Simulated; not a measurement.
**BGaH5NSi: a spread of methods and bases**

Aim: run BGaH5NSi under a spread of inputs, and see what each costs and gives.

Computed with an electronic-structure code, Gaussian basis. Level: the settings change from run to run.

**1. The molecule**

The structure was relaxed beforehand with PBE0-D4 in a triple-zeta def2 set.

9 atoms, charge 0, spin multiplicity 1.

Atoms are counted from 1 here; the program's logs count them from 0.

Bond lengths: B1–N2 1.407 Å, B1–Ga4 2.242 Å, B1–H5 1.216 Å, N2–Si3 1.750 Å, N2–H6 1.010 Å, Si3–H7 1.484 Å, Si3–H8 1.489 Å, Si3–H9 1.484 Å. Angles: N2–B1–Ga4 124.8°, N2–B1–H5 113.5°, Ga4–B1–H5 121.8°, B1–N2–Si3 122.5°, B1–N2–H6 120.1°, Si3–N2–H6 117.4°, N2–Si3–H7 110.6°, N2–Si3–H8 108.2°, N2–Si3–H9 110.5°, H7–Si3–H8 109.3°, H7–Si3–H9 108.9°, H8–Si3–H9 109.3°.

**2. r2SCAN50/def2-mTZVPP**

Set apart from the defaults: charge +1, multiplicity 2, restricted open-shell orbitals, a grid of angular degree 23, D4 dispersion, high accuracy.

The input, in.yaml:

```yaml
crystal:
  periodic: [false, false, false]
  atoms:
    - {symbol: B, position_ang: [-0.217734, 1.423057, 0.062995]}
    - {symbol: N, position_ang: [-0.505448, 0.105478, -0.336361]}
    - {symbol: Si, position_ang: [0.487812, -1.257005, 0.130952]}
    - {symbol: Ga, position_ang: [-1.436264, 3.221813, -0.490871]}
    - {symbol: H, position_ang: [0.777203, 1.512914, 0.755759]}
    - {symbol: H, position_ang: [-1.311382, -0.083814, -0.914828]}
    - {symbol: H, position_ang: [1.873176, -1.089245, -0.373570]}
    - {symbol: H, position_ang: [-0.105108, -2.488346, -0.459294]}
    - {symbol: H, position_ang: [0.526145, -1.391054, 1.608218]}
basis:
  gaussian: {orbitals: def2-mTZVPP, final_grid: {core_spheres: 8, valence_spheres: 7, degree: 23}}
total_charge: 1
magnetization: {spin_polarized: false, initial_magnetization: 1}
hamiltonian: {xc: {name: r2SCAN50}, dispersion: d4}
accuracy: high
```

Command:

```console
$ dft run in.yaml --threads 2 --pin off --events-out ev --progress --plain --max-ram 4352MiB
```

What it wrote:

```text
Functional definition: r2SCAN50
  name "r2SCAN50"
  cite "Bursch, Neugebauer, Ehlert & Grimme, J. Chem. Phys. 156, 134105 (2022) doi:10.1063/5.0086040"
  cite "Furness, Kaplan, Ning, Perdew & Sun, J. Phys. Chem. Lett. 11, 8208 (2020) doi:10.1021/acs.jpclett.0c02405"
  cite "Furness, Kaplan, Ning, Perdew & Sun, J. Phys. Chem. Lett. 11, 9248 (2020) doi:10.1021/acs.jpclett.0c03077"
  parent r2scan
  parameter a = 0.5
  parameter k0 = 0.174
  parameter k1 = 0.065
  parameter a1 = 4.9479
  exchange = (1 - a)*r2scan_x(k0 = k0, k1 = k1, a1 = a1) + a*exact_x
  correlation = r2scan_c
2613 factors; integrals over basis functions are off by at most 4.5e-9 eV
mean field evaluation 1: about -62480.9798 eV, gradient 7.1e1 eV
mean field evaluation 2: about -62480.9980 eV, gradient 7.1e1 eV
mean field evaluation 4: about -62491.6560 eV, gradient 1.7e1 eV
mean field evaluation 8: about -62492.8196 eV, gradient 4.8e-1 eV
mean field evaluation 16: about -62492.8262 eV, gradient 4.6e-3 eV
mean field evaluation 32: about -62349.7989 eV, gradient 2.9e2 eV
mean field -62492.82621532 eV, -2296.5690042541 hartree, gradient 9.9e-9 eV, S^2 0.750000; 1 other end points of the search recorded, 0 dependent functions left out
reference -62492.82621758 eV, -2296.5690043371 hartree; 31, 30 occupied and 100, 101 virtual orbitals, 2613 factors
Total energy: -62492.88592502 eV, -2296.5711985450 hartree
```

Wall time 14 s (2 threads of Arm Neoverse V1, shared host); peak memory 0.67 GiB.

**3. PBE0-DH/STO-3G**

This run has the search for lower states set to light.

Changes to in.yaml since step 2:

```diff
@@ -13,6 +13,5 @@
 basis:
-  gaussian: {orbitals: def2-mTZVPP, final_grid: {core_spheres: 8, valence_spheres: 7, degree: 23}}
-total_charge: 1
-magnetization: {spin_polarized: false, initial_magnetization: 1}
-hamiltonian: {xc: {name: r2SCAN50}, dispersion: d4}
-accuracy: high
+  gaussian: {orbitals: STO-3G}
+hamiltonian: {xc: {name: PBE0-DH}}
+scf: {lower_state_search: light}
+output: {forces: true}
```

The command is unchanged.

What it wrote:

```text
Functional definition: PBE0-DH
  name "PBE0-DH"
  cite "Brémond & Adamo, J. Chem. Phys. 135, 024106 (2011) doi:10.1063/1.3604569"
  cite "Perdew, Burke & Ernzerhof, Phys. Rev. Lett. 77, 3865 (1996) doi:10.1103/PhysRevLett.77.3865"
  parameter a = 1/2
  parameter c = 1/8
  exchange = (1 - a)*pbe_x + a*exact_x
  correlation = (1 - c)*pbe_c + c*(mp2_os + mp2_ss)
473 factors; integrals over basis functions are off by at most 1.3e-4 eV
mean field evaluation 1: about -61366.6716 eV, gradient 2.5e2 eV
mean field evaluation 2: about -61366.7229 eV, gradient 2.5e2 eV
mean field evaluation 4: about -60841.7609 eV, gradient 2.1e2 eV
mean field evaluation 8: about -61746.8336 eV, gradient 3.5e1 eV
mean field evaluation 16: about -61751.6683 eV, gradient 7.5e-2 eV
mean field evaluation 32: about -61751.6635 eV, gradient 6.9e-1 eV
mean field evaluation 64: about -61751.6657 eV, gradient 5.0e-1 eV
mean field evaluation 96: about -61716.9974 eV, gradient 8.6e1 eV
mean field evaluation 128: about -61734.1742 eV, gradient 6.6e1 eV
mean field evaluation 160: about -61751.6662 eV, gradient 5.9e-1 eV
mean field -61751.66848697 eV, -2269.3319601118 hartree, gradient 2.5e-6 eV, S^2 0.000000; 8 other end points of the search recorded, 0 dependent functions left out; unrestricted orbitals would lower it
16 core orbitals not correlated: weight in the atoms' cores, before any rotation towards them, 1.000 or more for the frozen orbitals, at most 0.000 for the correlated occupied ones
reference -61751.66849998 eV, -2269.3319605899 hartree; 15, 15 occupied and 11, 11 virtual orbitals, 473 factors
second order -8.55370769 eV of doubles, -0.00000000 eV of singles
the calculation of the forces begins
Total energy: -61752.73771344 eV, -2269.3712534599 hartree
Atom 0 at    -0.217734     1.423057     0.062995 Å, force    -0.435419     0.897960    -0.157269 eV/Å
Atom 1 at    -0.505448     0.105478    -0.336361 Å, force     1.028921     1.500548     0.933357 eV/Å
Atom 2 at     0.487812    -1.257005     0.130952 Å, force     0.778353    -1.551825     0.293928 eV/Å
Atom 3 at    -1.436264     3.221813    -0.490871 Å, force     1.310684    -1.876151     0.604789 eV/Å
Atom 4 at     0.777203     1.512914     0.755759 Å, force    -1.036817     0.183966    -0.680184 eV/Å
Atom 5 at    -1.311382    -0.083814    -0.914828 Å, force    -0.992174    -0.273311    -0.719660 eV/Å
Atom 6 at     1.873176    -1.089245    -0.373570 Å, force    -1.089778    -0.086031     0.376358 eV/Å
Atom 7 at    -0.105108    -2.488346    -0.459294 Å, force     0.490736     1.058667     0.493393 eV/Å
Atom 8 at     0.526145    -1.391054     1.608218 Å, force    -0.054506     0.146177    -1.144712 eV/Å
Dipole moment:     0.046658    -0.572216    -0.056451 e Å
```

Run time: 13 s. Hardware: 2 threads of Arm Neoverse V1, shared host.

Largest force 2.367 eV/Å, dipole 2.77 D.

**4. r2SCANh/def2-SVPD**

This run has finite nuclei.

Changes to in.yaml since step 3:

```diff
@@ -13,5 +13,3 @@
 basis:
-  gaussian: {orbitals: STO-3G}
-hamiltonian: {xc: {name: PBE0-DH}}
-scf: {lower_state_search: light}
-output: {forces: true}
+  gaussian: {orbitals: def2-SVPD, nuclear_model: gaussian}
+hamiltonian: {xc: {name: r2SCANh}}
```

Launched as before.

What it wrote:

```text
Functional definition: r2SCANh
  name "r2SCANh"
  cite "Bursch, Neugebauer, Ehlert & Grimme, J. Chem. Phys. 156, 134105 (2022) doi:10.1063/5.0086040"
  cite "Furness, Kaplan, Ning, Perdew & Sun, J. Phys. Chem. Lett. 11, 8208 (2020) doi:10.1021/acs.jpclett.0c02405"
  cite "Furness, Kaplan, Ning, Perdew & Sun, J. Phys. Chem. Lett. 11, 9248 (2020) doi:10.1021/acs.jpclett.0c03077"
  parent r2scan
  parameter a = 0.1
  parameter k0 = 0.174
  parameter k1 = 0.065
  parameter a1 = 4.9479
  exchange = (1 - a)*r2scan_x(k0 = k0, k1 = k1, a1 = a1) + a*exact_x
  correlation = r2scan_c
1300 factors; their error is unknown
mean field evaluation 1: about -62483.5694 eV, gradient 5.2e1 eV
mean field evaluation 2: about -62455.7956 eV, gradient 1.1e2 eV
mean field evaluation 4: about -62489.3477 eV, gradient 7.4e0 eV
mean field evaluation 8: about -62489.5117 eV, gradient 1.1e-1 eV
mean field evaluation 16: about -62489.5934 eV, gradient 4.8e-5 eV
mean field -62489.59339944 eV, -2296.4502004619 hartree, gradient 4.8e-5 eV, S^2 0.000000; 0 other end points of the search recorded, 0 dependent functions left out
reference -62489.59341321 eV, -2296.4502009678 hartree; 31, 31 occupied and 111, 111 virtual orbitals, 1300 factors
Total energy: -62489.59341321 eV, -2296.4502009678 hartree
```

Wall time 7.5 s (2 threads of Arm Neoverse V1, shared host); peak memory 0.3 GiB.

**5. PBE/def2-TZVPP**

Set apart from the defaults: charge -1, multiplicity 2, restricted open-shell orbitals, atoms shaken by 0.15 Å, the search for lower states set to off.

The input, in.yaml:

```yaml
crystal:
  periodic: [false, false, false]
  atoms:
    - {symbol: B, position_ang: [-0.228360, 1.316609, 0.277416]}
    - {symbol: N, position_ang: [-0.434541, 0.062244, -0.351761]}
    - {symbol: Si, position_ang: [0.452487, -1.409321, -0.010844]}
    - {symbol: Ga, position_ang: [-1.334439, 3.167572, -0.581837]}
    - {symbol: H, position_ang: [0.603270, 1.571499, 0.678881]}
    - {symbol: H, position_ang: [-1.537431, -0.053574, -0.937674]}
    - {symbol: H, position_ang: [2.038892, -1.130442, -0.312896]}
    - {symbol: H, position_ang: [-0.065349, -2.519395, -0.453178]}
    - {symbol: H, position_ang: [0.670463, -1.523855, 1.591421]}
basis:
  gaussian: {orbitals: def2-TZVPP}
total_charge: -1
magnetization: {spin_polarized: false, initial_magnetization: 1}
hamiltonian: {xc: {name: PBE}}
scf: {lower_state_search: off}
output: {forces: true}
```

Launched as before.

What it wrote:

```text
Functional definition: PBE
  name "PBE"
  cite "Perdew, Burke & Ernzerhof, Phys. Rev. Lett. 77, 3865 (1996) doi:10.1103/PhysRevLett.77.3865"
  parent pbe
  parameter kappa = 0.804
  parameter beta = 0.06672455060314922
  exchange = pbe_x(kappa = kappa, mu = beta*pi^2/3)
  correlation = pbe_c(beta = beta)
these checks for a lower state are left out or cut short: stability, starts, cluster_reference, orbital_swaps, neighbouring_geometries, increment
1275 factors; their error is unknown
mean field evaluation 1: about -62479.1697 eV, gradient 5.6e1 eV
mean field evaluation 2: about -62427.3037 eV, gradient 1.3e2 eV
mean field evaluation 4: about -62483.9867 eV, gradient 3.0e1 eV
mean field evaluation 8: about -62486.9593 eV, gradient 7.0e-1 eV
mean field evaluation 16: about -62486.9280 eV, gradient 4.3e-3 eV
mean field -62486.92796983 eV, -2296.3522477302 hartree, gradient 8.2e-6 eV, S^2 0.750000; 0 other end points of the search recorded, 0 dependent functions left out
the calculation of the forces begins
reference -62486.92801315 eV, -2296.3522493221 hartree; 32, 31 occupied and 190, 191 virtual orbitals, 1275 factors
Total energy: -62486.92801315 eV, -2296.3522493221 hartree
Atom 0 at    -0.228360     1.316609     0.277416 Å, force    -9.480133    -0.528228    -5.359268 eV/Å
Atom 1 at    -0.434541     0.062244    -0.351761 Å, force    -3.817141    -1.611069    -1.904025 eV/Å
Atom 2 at     0.452487    -1.409321    -0.010844 Å, force     3.655909     5.783709     3.374853 eV/Å
Atom 3 at    -1.334439     3.167572    -0.581837 Å, force     0.247928    -0.776389     0.438308 eV/Å
Atom 4 at     0.603270     1.571499     0.678881 Å, force     9.391867     2.163890     4.890882 eV/Å
Atom 5 at    -1.537431    -0.053574    -0.937674 Å, force     3.806008     0.076192     1.911076 eV/Å
Atom 6 at     2.038892    -1.130442    -0.312896 Å, force    -1.429050    -0.576376    -0.167417 eV/Å
Atom 7 at    -0.065349    -2.519395    -0.453178 Å, force    -1.941331    -4.333302    -1.960819 eV/Å
Atom 8 at     0.670463    -1.523855     1.591421 Å, force    -0.434056    -0.198429    -1.223590 eV/Å
Dipole moment:     0.068736    -0.851324    -0.131409 e Å
Checks for a lower state left out: stability, starts, cluster_reference, orbital_swaps, neighbouring_geometries, increment
```

It took 6.5 s on 2 threads of Arm Neoverse V1, shared host; peak memory 0.29 GiB.

Largest force 10.903 eV/Å.

**6. BHLYP/def2-SVPD**

Set apart from the defaults: charge +1, multiplicity 2, D4 dispersion.

The input, in.yaml:

```yaml
crystal:
  periodic: [false, false, false]
  atoms:
    - {symbol: B, position_ang: [-0.217734, 1.423057, 0.062995]}
    - {symbol: N, position_ang: [-0.505448, 0.105478, -0.336361]}
    - {symbol: Si, position_ang: [0.487812, -1.257005, 0.130952]}
    - {symbol: Ga, position_ang: [-1.436264, 3.221813, -0.490871]}
    - {symbol: H, position_ang: [0.777203, 1.512914, 0.755759]}
    - {symbol: H, position_ang: [-1.311382, -0.083814, -0.914828]}
    - {symbol: H, position_ang: [1.873176, -1.089245, -0.373570]}
    - {symbol: H, position_ang: [-0.105108, -2.488346, -0.459294]}
    - {symbol: H, position_ang: [0.526145, -1.391054, 1.608218]}
basis:
  gaussian: {orbitals: def2-SVPD}
total_charge: 1
magnetization: {spin_polarized: true, initial_magnetization: 1}
hamiltonian: {xc: {name: BHLYP}, dispersion: d4}
output: {forces: true}
```

Same command.

What it wrote:

```text
Functional definition: BHLYP
  name "BHLYP"
  cite "Becke, J. Chem. Phys. 98, 1372 (1993) doi:10.1063/1.464304"
  cite "Becke, Phys. Rev. A 38, 3098 (1988) doi:10.1103/PhysRevA.38.3098"
  cite "Lee, Yang & Parr, Phys. Rev. B 37, 785 (1988) doi:10.1103/PhysRevB.37.785"
  parameter a = 0.5
  exchange = (1 - a)*b88_x + a*exact_x
  correlation = lyp_c
1379 factors; integrals over basis functions are off by at most 1.1e-3 eV
mean field evaluation 1: about -62472.7855 eV, gradient 4.8e1 eV
mean field evaluation 2: about -62420.7103 eV, gradient 9.2e1 eV
mean field evaluation 4: about -62483.9237 eV, gradient 3.1e0 eV
mean field evaluation 8: about -62484.0097 eV, gradient 2.2e-1 eV
mean field evaluation 16: about -62484.0103 eV, gradient 5.7e-4 eV
mean field -62484.01025633 eV, -2296.2450237367 hartree, gradient 1.4e-5 eV, S^2 0.762162; 0 other end points of the search recorded, 0 dependent functions left out
the calculation of the forces begins
reference -62484.01046549 eV, -2296.2450314234 hartree; 31, 30 occupied and 111, 112 virtual orbitals, 1379 factors
Total energy: -62484.25775567 eV, -2296.2541191696 hartree
Atom 0 at    -0.217734     1.423057     0.062995 Å, force     0.865883    -3.003763     0.128467 eV/Å
Atom 1 at    -0.505448     0.105478    -0.336361 Å, force    -1.003819     3.002336    -0.221013 eV/Å
Atom 2 at     0.487812    -1.257005     0.130952 Å, force     1.074450    -1.793141     0.457200 eV/Å
Atom 3 at    -1.436264     3.221813    -0.490871 Å, force    -0.094969     0.208574    -0.032631 eV/Å
Atom 4 at     0.777203     1.512914     0.755759 Å, force    -0.477582     0.931825    -0.182914 eV/Å
Atom 5 at    -1.311382    -0.083814    -0.914828 Å, force     0.052549    -0.142989     0.012746 eV/Å
Atom 6 at     1.873176    -1.089245    -0.373570 Å, force    -0.247148     0.190797     0.004359 eV/Å
Atom 7 at    -0.105108    -2.488346    -0.459294 Å, force    -0.053973     0.385802     0.021272 eV/Å
Atom 8 at     0.526145    -1.391054     1.608218 Å, force    -0.115391     0.220559    -0.187487 eV/Å
Dipole moment:    -0.443489     0.699406    -0.194675 e Å
```

It took 10 s on 2 threads of Arm Neoverse V1, shared host; peak memory 0.52 GiB.

Largest force 3.173 eV/Å, ⟨S²⟩ 0.762.

(Continued in part 2 of 2.)
